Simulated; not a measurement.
# Li3Y: structure types compared, part 3 of 3

Which of 3 starting structures gives the lowest energy for Li3Y? Each is relaxed alike.

DFT PBE, scalar-relativistic, plane waves, PAW.

### Step 11. Full relaxation (candidate C)

Input file input.yaml:

```yaml
crystal:
  lattice:
    - [5.7497621417, 0.0, 0.0]
    - [0.0, 5.7497621417, 0.0]
    - [0.0, 0.0, 5.7497621417]
  atoms:
    - { symbol: Li, position: [0.0, 0.5, 0.25] }
    - { symbol: Li, position: [0.0, 0.5, 0.75] }
    - { symbol: Li, position: [0.25, 0.0, 0.5] }
    - { symbol: Li, position: [0.75, 0.0, 0.5] }
    - { symbol: Li, position: [0.5, 0.75, 0.0] }
    - { symbol: Li, position: [0.5, 0.25, 0.0] }
    - { symbol: "Y", position: [0.0, 0.0, 0.0] }
    - { symbol: "Y", position: [0.5, 0.5, 0.5] }
basis:
  ecutwfc: 420
kpoints:
  mp_grid: { grid: [8, 8, 8] }
hamiltonian:
  xc: pbe
scf:
  occupations: { method: gaussian, width: 0.1 }
output:
  forces: true
  stress: true
  eigenvalues: true
relax:
  adjacent_minimum: "off"
  f_tol: 0.01
  max_steps: 80
  cell: { stress_tol: 0.05 }
```

On the command line:

```console
$ dft run input.yaml --threads 1 --pin off --max-ram 2560MiB --backend cpu --events-out ev --progress --plain --runs-dir out
```

The log of the run:

```text
Warning: RAYON_NUM_THREADS=1 ignored (pool sized by the plan → 1); use --threads N
Engine: dft, x86_64-unknown-linux-gnu
Pseudopotentials: kind: paw
Pseudopotential: Li, paw, valence charge 3, recommended cutoff 420 eV (normal), Li.paw
Pseudopotential: Y, paw, valence charge 11, recommended cutoff 420 eV (normal), Y.paw
Functional definition: PBE
  parameter kappa = 0.804
  parameter beta = 0.06672455060314922
  exchange = pbe_x(kappa = kappa, mu = beta*pi^2/3)
  correlation = pbe_c(beta = beta)
Crystal: 8 atoms, lattice volume = 190.086 Å³
Basis set: ecut = 420 eV, 3743 PW (Γ), exchange–correlation on 80×80×80 points (8 copies of the dense FFT grid, shifted against one another)
Bands: 28, of which v1, the nominal top of the filled ones, is band 20 counted from 1 (19 counted from 0)
Symmetry: 48 space group operations
Space group: Pm-3n (ITA 223), of the structure as read, at distance tolerance 5.7e-5 Å
k-points: 35 of 512
Non-local potential: Li, projectors of the file, l = 0: 3, l = 1: 2, l = 2: 1
Non-local potential: Y, projectors of the file, l = 0: 3, l = 1: 2, l = 2: 2, l = 3: 1
PAW form: soft (Blöchl's): semilocal exchange-correlation on the pseudo side does not see the compensation charge
PAW one-centre angular grid: Li, 110 points (default); XC on 64 Gauss nodes
PAW one-centre angular grid: Y, 590 points (default); XC on 64 Gauss nodes
Initial density: superposition of atomic densities (neutral atoms: chi_scale 0, normalization atom), corrected by the library's trained network
Initial wavefunctions: pseudopotential atomic-orbital guess
Functional: x = pbe(κ = 0.804, μ = 0.2195149727645171), c = pbe(β = 0.06672455060314922)
SCF iter   1: F=—  HF=-8924.126386 eV  |F-HF|=—  |Δ(HF+E_count)|=         —  Δρ=1.74e-3  dr2=1.25e-2  ethr=1.77e-3  ⟨swp⟩=6.2  Hψ=4349  notcnv=0
preconditioner: auto → Kerker (q_TF=auto, 2.104 Å⁻¹)  [metal: Δε(μ)=0.050 eV  Ē_g=2.442 eV  σ=0.100 eV  W_gap=0.28  n_scr=26 (ndim 8)  ℏωp=9.3 eV  f_vac=0.000  D(μ)=1.47/eV (n_scr^D=6)]
SCF iter   2: F=—  HF=-8924.125011 eV  |F-HF|=—  |Δ(HF+E_count)|=   1.38e-3  Δρ=1.04e-3  dr2=4.55e-3  ethr=3.13e-5  ⟨swp⟩=1.1  Hψ=1275  notcnv=0
SCF iter   3: F=—  HF=-8924.124510 eV  |F-HF|=—  |Δ(HF+E_count)|=   5.01e-4  Δρ=1.62e-4  dr2=6.94e-5  ethr=1.14e-5  ⟨swp⟩=2.0  Hψ=1128  notcnv=0
SCF iter   4: F=—  HF=-8924.124359 eV  |F-HF|=—  |Δ(HF+E_count)|=   1.51e-4  Δρ=4.22e-5  dr2=5.57e-6  ethr=1.74e-7  ⟨swp⟩=2.0  Hψ=1623  notcnv=0
SCF iter   5: F=—  HF=-8924.124358 eV  |F-HF|=—  |Δ(HF+E_count)|=   7.92e-7  Δρ=1.04e-5  dr2=1.96e-7  ethr=1.39e-8  ⟨swp⟩=2.0  Hψ=1070  notcnv=0
SCF iter   6: F=-8924.124358 eV  HF=-8924.124358 eV  |F-HF|=1.26e-9  |Δ(HF+E_count)|=   1.10e-7  Δρ=2.02e-6  dr2=8.28e-9  ethr=2.50e-10  ⟨swp⟩=7.9  Hψ=3852  notcnv=0
SCF 1 converged in 6 iterations: F = -8924.124358 eV  dr2 = 8.28e-9
relax step   1: F+E_penalty+E_count = -8924.12435821 eV  Δ(F+E_penalty+E_count) = +0.000e0 eV  max|allowed force component| = 3.108e-18 eV/Å  Δτ_max = 0.0000 Å  P = -1.371 GPa  Ω = 190.086 Å³  (6 SCF iters, dr2 threshold 1.00e-7 eV, accepted)
Crystal: 8 atoms, lattice volume = 176.785 Å³
Basis set: ecut = 420 eV, 3407 PW (Γ), exchange–correlation on 80×80×80 points (8 copies of the dense FFT grid, shifted against one another)
Initial density: handed on by an earlier stage of this run
Initial wavefunctions: those handed on with the density
iter 1 solved again at ethr=2.10e-5 eV; its pass at ethr=3.10e-3 eV (dr2=8.42e-3 eV) is discarded
SCF iter   1: F=—  HF=-8924.187550 eV  |F-HF|=—  |Δ(HF+E_count)|=         —  Δρ=1.34e-3  dr2=8.77e-3  ethr=2.10e-5  ⟨swp⟩=1.1  Hψ=4583  notcnv=0
preconditioner: auto → Kerker (q_TF=auto, 2.130 Å⁻¹)  [metal: Δε(μ)=0.078 eV  Ē_g=2.562 eV  σ=0.100 eV  W_gap=0.37  n_scr=26 (ndim 8)  ℏωp=9.7 eV  f_vac=0.000  D(μ)=1.29/eV (n_scr^D=6)]
SCF iter   2: F=—  HF=-8924.185290 eV  |F-HF|=—  |Δ(HF+E_count)|=   2.26e-3  Δρ=7.74e-4  dr2=2.86e-3  ethr=2.10e-5  ⟨swp⟩=2.0  Hψ=1070  notcnv=0
SCF iter   3: F=—  HF=-8924.184582 eV  |F-HF|=—  |Δ(HF+E_count)|=   7.09e-4  Δρ=1.67e-4  dr2=7.30e-5  ethr=7.16e-6  ⟨swp⟩=2.0  Hψ=1166  notcnv=0
SCF iter   4: F=—  HF=-8924.184476 eV  |F-HF|=—  |Δ(HF+E_count)|=   1.05e-4  Δρ=2.76e-5  dr2=1.53e-6  ethr=1.82e-7  ⟨swp⟩=2.0  Hψ=1475  notcnv=0
SCF iter   5: F=-8924.184477 eV  HF=-8924.184477 eV  |F-HF|=7.48e-10  |Δ(HF+E_count)|=   3.48e-7  Δρ=3.93e-6  dr2=3.15e-8  ethr=2.00e-9  ⟨swp⟩=6.1  Hψ=3804  notcnv=0
SCF 2 converged in 5 iterations: F = -8924.184477 eV  dr2 = 3.15e-8
relax step   2: F+E_penalty+E_count = -8924.18447674 eV  Δ(F+E_penalty+E_count) = -6.012e-2 eV  max|allowed force component| = 1.044e-17 eV/Å  Δτ_max = 0.0000 Å  P = +0.003 GPa  Ω = 176.785 Å³  energy of the carried Pulay correction = +1.836e-4 eV  (5 SCF iters, dr2 threshold 8.00e-7 eV, accepted)
Initial wavefunctions: pseudopotential atomic-orbital guess (no wavefunctions were taken with the density)
iter 1 solved again at ethr=5.29e-9 eV; its pass at ethr=3.10e-3 eV (dr2=2.11e-6 eV) is discarded
SCF iter   1: F=—  HF=-8924.184344 eV  |F-HF|=—  |Δ(HF+E_count)|=         —  Δρ=1.78e-5  dr2=8.44e-8  ethr=5.29e-9  ⟨swp⟩=3.9  Hψ=7303  notcnv=0
preconditioner: auto → Kerker (q_TF=auto, 2.130 Å⁻¹)  [metal: Δε(μ)=0.082 eV  Ē_g=2.541 eV  σ=0.100 eV  W_gap=0.41  n_scr=26 (ndim 8)  ℏωp=9.7 eV  f_vac=0.000  D(μ)=1.30/eV (n_scr^D=6)]
SCF iter   2: F=—  HF=-8924.184241 eV  |F-HF|=—  |Δ(HF+E_count)|=   1.03e-4  Δρ=9.79e-6  dr2=3.01e-8  ethr=2.11e-10  ⟨swp⟩=2.0  Hψ=1689  notcnv=0
SCF iter   3: F=—  HF=-8924.184241 eV  |F-HF|=—  |Δ(HF+E_count)|=   7.91e-8  Δρ=8.80e-7  dr2=1.05e-9  ethr=7.53e-11  ⟨swp⟩=3.0  Hψ=1689  notcnv=0
SCF iter   4: F=—  HF=-8924.184241 eV  |F-HF|=—  |Δ(HF+E_count)|=  7.86e-10  Δρ=2.45e-7  dr2=9.69e-11  ethr=2.62e-12  ⟨swp⟩=2.0  Hψ=1187  notcnv=0
SCF iter   5: F=-8924.184241 eV  HF=-8924.184241 eV  |F-HF|=0.00e0  |Δ(HF+E_count)|=  5.46e-11  Δρ=4.32e-8  dr2=3.59e-12  ethr=1.00e-12  ⟨swp⟩=4.4  Hψ=2673  notcnv=0
SCF 3 converged in 5 iterations: F = -8924.184241 eV  dr2 = 3.59e-12
relax step   3: F+E_penalty+E_count = -8924.18424142 eV  Δ(F+E_penalty+E_count) = +2.353e-4 eV  max|allowed force component| = 1.009e-17 eV/Å  Δτ_max = 0.0000 Å  P = +0.005 GPa  Ω = 176.785 Å³  stress off target by 4.69e-3 GPa  SCF on the basis re-selected at this cell (its energy is not comparable with the rows above)  (5 SCF iters)
basis re-selected at this cell: Δ(F+E_penalty+E_count) = +2.353e-4 eV, ΔP = +0.001 GPa vs the last step (what re-selecting the basis moved, of the pressure what is left beyond the Pulay correction that the steps carried, after the strain that the cell walked since its last selection, with what the two solves' SCF thresholds leave and, on support functions, any second-order correction that the steps lacked; it is no measure of the basis error at this ecutwfc). This SCF's stress stands 4.69e-3 GPa from its target on what of the cell is left free (relax.cell.stress_tol is 5.00e-2 GPa) and its largest allowed force component is 1.01e-17 eV/Å (relax.f_tol is 1.00e-2 eV/Å): within both
SCF converged after 5 iterations
Free energy (F): -8924.184241 eV
Harris-Foulkes:  -8924.184241 eV  (|F-HF|=0.00e0)
Internal energy: -8924.177719 eV  (E = F + TS)
E sigma→0 (E₀):  -8924.180980 eV
Entropy (-TS):   -0.006523 eV (-0.815 meV/atom)
Fermi energy:    4.214732 eV
--- Per-component energies (eV) ---
  E_band       = -852.909198
  E_kinetic    = 735.822874
  E_local      = -2244.145054  (includes V_loc(G=0)·N_el)
  E_nonlocal   = -99.025795
  E_hartree    = 705.497337
  E_xc         = -405.893412
  E_vxc        = -474.251853  (∫ρ·V_xc dr)
  E_paw        = -5776.833117  (= ΣΔE_a)
  E_vpaw       = -182.304163  (= ΣTr[D̂ρ^β])
  E_aug_tail   = 0.000117  (compensation charges beyond the density's cutoff)
  E_ewald      = -1839.600667
  E_smearing   = -0.006523  (= −TS)
  E_closure    = -0.000000  (closes the sum)
  Σ components = -8924.184241   (vs F -8924.184241, Δ=0.00e0)
--- Forces (eV/Å), atoms counted from 1 ---
  atom   1  Li    -0.00000000    -0.00000000     0.00000000
  atom   2  Li     0.00000000     0.00000000    -0.00000000
  atom   3  Li    -0.00000000     0.00000000     0.00000000
  atom   4  Li     0.00000000     0.00000000    -0.00000000
  atom   5  Li     0.00000000    -0.00000000    -0.00000000
  atom   6  Li    -0.00000000     0.00000000     0.00000000
  atom   7  Y      0.00000000    -0.00000000    -0.00000000
  atom   8  Y     -0.00000000     0.00000000     0.00000000
  max |Σ_I F_I| component: 3.18e-18 eV/Å
--- Stress (GPa, compression-positive) ---
        0.004685      -0.000000       0.000000
       -0.000000       0.004685       0.000000
        0.000000       0.000000       0.004685
  P = ⅓ Tr σ = 0.0047 GPa (0.047 kbar)
--- Band table (eV; the first three rows and the last of 35) ---
  k-point 0: bands = ["-41.6620", "-41.6567", "-41.6567", "-41.6424", "-41.6424", "-41.6424", "-39.2870", "-39.2867", "-19.2591", "-19.2591", "-19.2591", "-19.2467", "-19.2467", "-19.2467", "0.2610", "3.1628", "3.1628", "4.2275", "4.2275", "4.2275", "4.5228", "4.5228", "4.5228", "4.7624", "5.2010", "5.2010", "6.1543", "6.1543"]
  k-point 1: bands = ["-41.6617", "-41.6568", "-41.6563", "-41.6430", "-41.6424", "-41.6424", "-39.2870", "-39.2868", "-19.2588", "-19.2587", "-19.2587", "-19.2473", "-19.2472", "-19.2472", "0.3313", "3.0430", "3.2113", "3.8660", "4.1315", "4.1315", "4.5712", "4.5821", "4.5821", "5.0931", "5.2411", "5.3495", "6.0718", "6.2620"]
  k-point 2: bands = ["-41.6608", "-41.6572", "-41.6550", "-41.6447", "-41.6424", "-41.6424", "-39.2870", "-39.2868", "-19.2577", "-19.2573", "-19.2573", "-19.2489", "-19.2486", "-19.2486", "0.5401", "2.5361", "3.3504", "3.8174", "3.9773", "3.9773", "4.6506", "4.6506", "4.7133", "4.9782", "5.3444", "5.8498", "5.9584", "6.5615"]
  k-point 34: bands = ["-41.6503", "-41.6503", "-41.6503", "-41.6503", "-41.6503", "-41.6503", "-39.2872", "-39.2872", "-19.2537", "-19.2537", "-19.2537", "-19.2537", "-19.2537", "-19.2537", "3.0437", "3.0437", "3.1805", "3.1805", "3.1805", "3.1805", "3.1805", "3.1805", "5.5749", "5.5749", "5.5749", "5.5749", "6.8013", "6.8013"]
--- Relaxed structure (2 steps of the walk, 2 accepted, 1 SCFs on fresh bases) ---
  F+E_penalty+E_count = -8924.18424142 eV   max|allowed force component| = 1.009e-17 eV/Å   (the final SCF, on the basis selected at the relaxed cell)
  cell:  # Å, volume = 176.7850 Å³
    - [5.6123986001846555, 4.895071941984224e-34, -5.135813185032629e-34]
    - [4.895071941984224e-34, 5.6123986001846555, 0.0]
    - [-7.703719777548943e-34, 0.0, 5.6123986001846555]
  atoms:
    - { symbol: Li, position: [1.657345231997459e-36, 0.5, 0.25] }
    - { symbol: Li, position: [2.6168608926274234e-37, 0.5, 0.75] }
    - { symbol: Li, position: [0.25, 3.489147856836765e-36, 0.5] }
    - { symbol: Li, position: [0.75, 3.977628556793907e-35, 0.5] }
    - { symbol: Li, position: [0.5, 0.75, -5.7570939637806577e-36] }
    - { symbol: Li, position: [0.5, 0.25, 2.6168608926275785e-36] }
    - { symbol: Y, position: [9.33347051703834e-36, 3.977628556793908e-35, -1.7445739284183813e-37] }
    - { symbol: Y, position: [0.5, 0.5, 0.5] }
```

Wall time 17 s (1 thread of Intel Xeon 6975P-C (Granite Rapids), shared host); peak memory 0.54 GiB.

Step by step:

| step | E - E(step 1) (eV/cell) | largest force component (eV/Å) | pressure (GPa) | volume (Å³) |
| --- | --- | --- | --- | --- |
| 1 | 0.0000 | 0.0000 | -1.37 | 190.09 |
| 2 | -0.0601 | 0.0000 | 0.00 | 176.79 |
| 3 | -0.0599 | 0.0000 | 0.00 | 176.79 |

Step 1 is the start. Step 3 repeats the geometry before it on a plane-wave basis chosen anew for that cell, so its energy need not be comparable with the rows above.

|  | before | after | change |
| --- | --- | --- | --- |
| a (Å) | 5.750 | 5.612 | -2.4 % |
| b (Å) | 5.750 | 5.612 | -2.4 % |
| c (Å) | 5.750 | 5.612 | -2.4 % |
| volume (Å³/atom) | 23.76 | 22.10 | -7.0 % |
| shortest distance (Å) | 2.875 | 2.806 | -2.4 % |
| space group (0.01 Å) | Pm-3n | Pm-3n | same |

The run keeps the 48 symmetry operations of the start, so it could not have lowered the symmetry.

### Step 12. Second relaxation (candidate C)

Changes to input.yaml since step 11:

```diff
@@ -2,5 +2,5 @@
   lattice:
-    - [5.7497621417, 0.0, 0.0]
-    - [0.0, 5.7497621417, 0.0]
-    - [0.0, 0.0, 5.7497621417]
+    - [5.6123986002, 0.0, 0.0]
+    - [0.0, 5.6123986002, 0.0]
+    - [0.0, 0.0, 5.6123986002]
   atoms:
```

On the command line:

```console
$ dft run input.yaml --threads 1 --pin off --max-ram 2560MiB --backend cpu --events-out ev --progress --plain --runs-dir out
```

The log of the run (excerpt; [...] marks lines left out):

```text
Warning: RAYON_NUM_THREADS=1 ignored (pool sized by the plan → 1); use --threads N
[...]
[... 4 set-up lines as earlier in the session ...]
[...]
Crystal: 8 atoms, lattice volume = 176.785 Å³
[...]
  cell:  # Å, volume = 176.7850 Å³
    - [5.6123986002, 0.0, 0.0]
    - [0.0, 5.6123986002, 0.0]
    - [0.0, 0.0, 5.6123986002]
  atoms:
    - { symbol: Li, position: [0.0, 0.5, 0.25] }
    - { symbol: Li, position: [0.0, 0.5, 0.75] }
    - { symbol: Li, position: [0.25, 0.0, 0.5] }
    - { symbol: Li, position: [0.75, 0.0, 0.5] }
    - { symbol: Li, position: [0.5, 0.75, 0.0] }
    - { symbol: Li, position: [0.5, 0.25, 0.0] }
    - { symbol: Y, position: [0.0, 0.0, 0.0] }
    - { symbol: Y, position: [0.5, 0.5, 0.5] }
```

Run time: 10 s. Hardware: 1 thread of Intel Xeon 6975P-C (Granite Rapids), shared host; peak memory 0.52 GiB.

Relaxation path:

| step | E - E(step 1) (eV/cell) | largest force component (eV/Å) | pressure (GPa) | volume (Å³) |
| --- | --- | --- | --- | --- |
| 1 | 0.0000 | 0.0000 | 0.00 | 176.79 |
| 2 | 0.0000 | 0.0000 | 0.00 | 176.79 |

Step 1 is the start. Step 2 repeats the geometry before it on a plane-wave basis chosen anew for that cell, so its energy need not be comparable with the rows above.

|  | before | after | change |
| --- | --- | --- | --- |
| a (Å) | 5.612 | 5.612 | 0.0 % |
| b (Å) | 5.612 | 5.612 | 0.0 % |
| c (Å) | 5.612 | 5.612 | 0.0 % |
| volume (Å³/atom) | 22.10 | 22.10 | 0.0 % |
| shortest distance (Å) | 2.806 | 2.806 | 0.0 % |
| space group (0.01 Å) | Pm-3n | Pm-3n | same |

Forces and stress were held to the start's 48 operations: a distortion of lower symmetry was not tested.

### Step 13. Changed: preconditioner kerker_dos, scf.algorithm direct_min

Changes to input.yaml since step 12:

```diff
@@ -22,10 +22,7 @@
   occupations: { method: gaussian, width: 0.1 }
+  mixing: { preconditioner: kerker_dos }
+  algorithm: direct_min
 output:
   forces: true
+  eigenvalues: true
   stress: true
-  eigenvalues: true
-relax:
-  adjacent_minimum: "off"
-  f_tol: 0.01
-  max_steps: 80
-  cell: { stress_tol: 0.05 }
```

On the command line:

```console
$ dft run input.yaml --threads 1 --pin off --max-ram 2560MiB --backend cpu --events-out ev --progress --plain --runs-dir out
```

The log of the run (excerpt; [...] marks lines left out):

```text
Warning: RAYON_NUM_THREADS=1 ignored (pool sized by the plan → 1); use --threads N
[...]
[... 4 set-up lines as earlier in the session ...]
[...]
Crystal: 8 atoms, lattice volume = 176.785 Å³
[...]
  atom   5  Li     0.00000000     0.00000000    -0.00000000
  atom   6  Li    -0.00000000    -0.00000000     0.00000000
  atom   7  Y      0.00000000     0.00000000    -0.00000000
  atom   8  Y      0.00000000    -0.00000000     0.00000000
[...]
--- Stress (GPa, compression-positive) ---
        0.004681       0.000000      -0.000000
        0.000000       0.004681       0.000000
        0.000000       0.000000       0.004681
  P = ⅓ Tr σ = 0.0047 GPa (0.047 kbar)
--- Band table (eV; the first three rows and the last of 35) ---
[... band rows left out ...]
[...]
```

Wall time 13 s (1 thread of Intel Xeon 6975P-C (Granite Rapids), shared host); peak memory 0.67 GiB.

| run | ending | energy change | pressure (GPa) | gap (eV) | force (eV/Å) | cycles | time |
| --- | --- | --- | --- | --- | --- | --- | --- |
| step 12 | converged | 0 | 0.0 | 0.00 | 0.00 | - | 10 s |
| variant | converged | 0.0 meV/atom | 0.0 | 0.00 | 0.00 | 5 | 13 s |

The changed mixing and solver doesn't alter the result here (within 0.5 meV/atom).

### Step 14. Results

This closing draws on all 3 parts.

Formation energies count from the elements, computed with the same settings in runs not shown here.

| candidate | start | space group at the end | atoms | volume (Å³/atom) | energy above the lowest (meV/atom) | gap on the mesh (eV) | formation energy (eV/atom) |
| --- | --- | --- | --- | --- | --- | --- | --- |
| C | A15 type (Pm-3n, No. 223) | Pm-3n | 8 | 22.10 | 0.0 | 0.00 | +0.160 |
| A | structure listed in a database for this formula (P6_3/mmc, No. 194) | P6_3/mmc | 8 | 23.45 | 17.8 | 0.00 | +0.177 |
| B | Cu3Au (L1_2) type (Pm-3m, No. 221) | Pm-3m | 4 | 24.58 | 77.4 | 0.00 | +0.237 |

In words: The lowest is C, in Pm-3n; A follows 18 meV/atom higher. The ranking holds among these candidates alone. The lowest formation energy here, +0.16 eV/atom, is positive, so the elements lie lower than the structures tried; another structure of the compound can lie lower.
